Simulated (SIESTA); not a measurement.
**Si under changes of volume**

One of the cells (20.165 Å³/atom); the others are scaled copies at fixed shape and fractional positions:

```
Si
1.0
     0.00000    2.72185    2.72185
     2.72185    0.00000    2.72185
     2.72185    2.72185    0.00000
Si
2
Cartesian
  2.7219 2.7219 2.7219
  4.0828 4.0828 4.0828
```

- Program: SIESTA 5.4.2
- Functional: PBE
- Potentials or basis: PseudoDojo 0.4 standard (PBE files)
- Basis: TZP (energy shift 0.01 Ry)
- Grid cutoff: 500 Ry
- Energy shift: 0.01 Ry
- k mesh: 8 × 8 × 8
- Occupations: fermi-dirac, width 0.05 eV
- Spin: no spin polarisation

```tsv
volume (Å³/atom)	energy over the lowest point (meV/atom)	pressure (GPa)	gap on the mesh (eV)
18.955	41.75	8.8	0.48
19.358	22.95	6.2	0.52
19.761	10.10	4.0	0.56
20.165	2.59	2.0	0.59
20.568	0.00	0.1	0.63
20.971	?	?	?
21.375	7.70	-3.1	0.70
```

Problem. What does the run at 20.971 Å³/atom give?

Solution. Energy over the lowest point 1.82 meV/atom; pressure -1.5 GPa; gap on the mesh 0.67 eV.

Worked out: A Birch-Murnaghan fit of order 3 (a polynomial in V^(-2/3)) to the other rows has its minimum at 20.60 Å³/atom with B0 = V·E''(V) = 89 GPa and B' = 3.9. It gives 1.83 meV/atom at 20.971 Å³/atom, against the run's 1.82, and -dE/dV = -1.6 GPa, against -1.5. A straight line through the other rows of the gap, of slope 1.82 eV per unit of ln V, gives 0.66 eV, against the run's 0.67.

Energies are extrapolated to zero smearing.

Caveats: the basis of atomic orbitals isn't converged, which shifts pressures, moduli and gaps.

A mesh can miss the band edges.

Run times: 7 timed runs behind this (PBE single point; inputs of 2 atoms) took 14 to 16 s of wall time each (median 15 s), on one thread of Intel Xeon 6975P-C (Granite Rapids). Launch command of the longest: `siesta < Si.fdf > Si.out 2>&1`. The hosts were shared with other jobs.
